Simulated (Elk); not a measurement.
InPt in Elk: convergence with rgkmax

Crystal: InPt.

```xyz
2
Lattice="1.5824 0.9136 4.3286 -1.5824 0.9136 4.3286 0.0000 -1.8272 4.3286" Properties=species:S:1:pos:R:3 pbc="T T T"
Pt    0.0275   -0.0365    0.1092
In   -0.0539   -0.0806    6.6452
```

The cell comes from a database or a generator and needn't be the stable form of this composition.

The cell isn't the ideal one: atoms moved at random, drawn with an rms of 0.15 Å.

* Program: Elk 11.2.3 (patched build)
* Task: convergence study
* Functional: LDA
* Potentials or basis: APW+lo
* rgkmax: 4
* k mesh: 7 × 7 × 7
* Occupations: fermi-dirac, width 0.05 eV
* Spin: no spin polarisation

These are the settings of the first run; the series varies rgkmax, with any setting tied to it.

Hardware: 2 threads of Arm Neoverse V2, with other jobs on the host.

| rgkmax | energy less the tightest run, at zero smearing (meV/atom) | largest force (eV/Å) | SCF cycles | CPU time (s) | peak memory (GiB) |
| --- | --- | --- | --- | --- | --- |
| 4 | 13479.15 | 0.383 | 18 | 630 | 0.17 |
| 5 | 5169.19 | 0.406 | 17 | 600 | 0.17 |
| 6 | 1715.19 | 0.334 | 18 | 670 | 0.18 |
| 7 | 476.58 | 0.342 | 18 | 710 | 0.19 |
| 8 | 114.73 | 0.350 | 18 | 790 | 0.2 |
| 9 | 24.67 | 0.351 | 18 | 920 | 0.21 |
| 10 | 4.26 | 0.350 | 18 | 1100 | 0.23 |
| 11 | 0.00 | 0.350 | 17 | 1500 | 0.27 |

Against the tightest run, the largest force stays within 0.005 eV/Å from 8 on. Not settled before the last step: the energy (to 1 meV/atom). The tightest run that finished is the yardstick and may itself not be fully converged.

Caveat, for the tightest run too: some core charge leaks from the spheres. The run has no spin-orbit coupling, so splittings on Pt are missing.
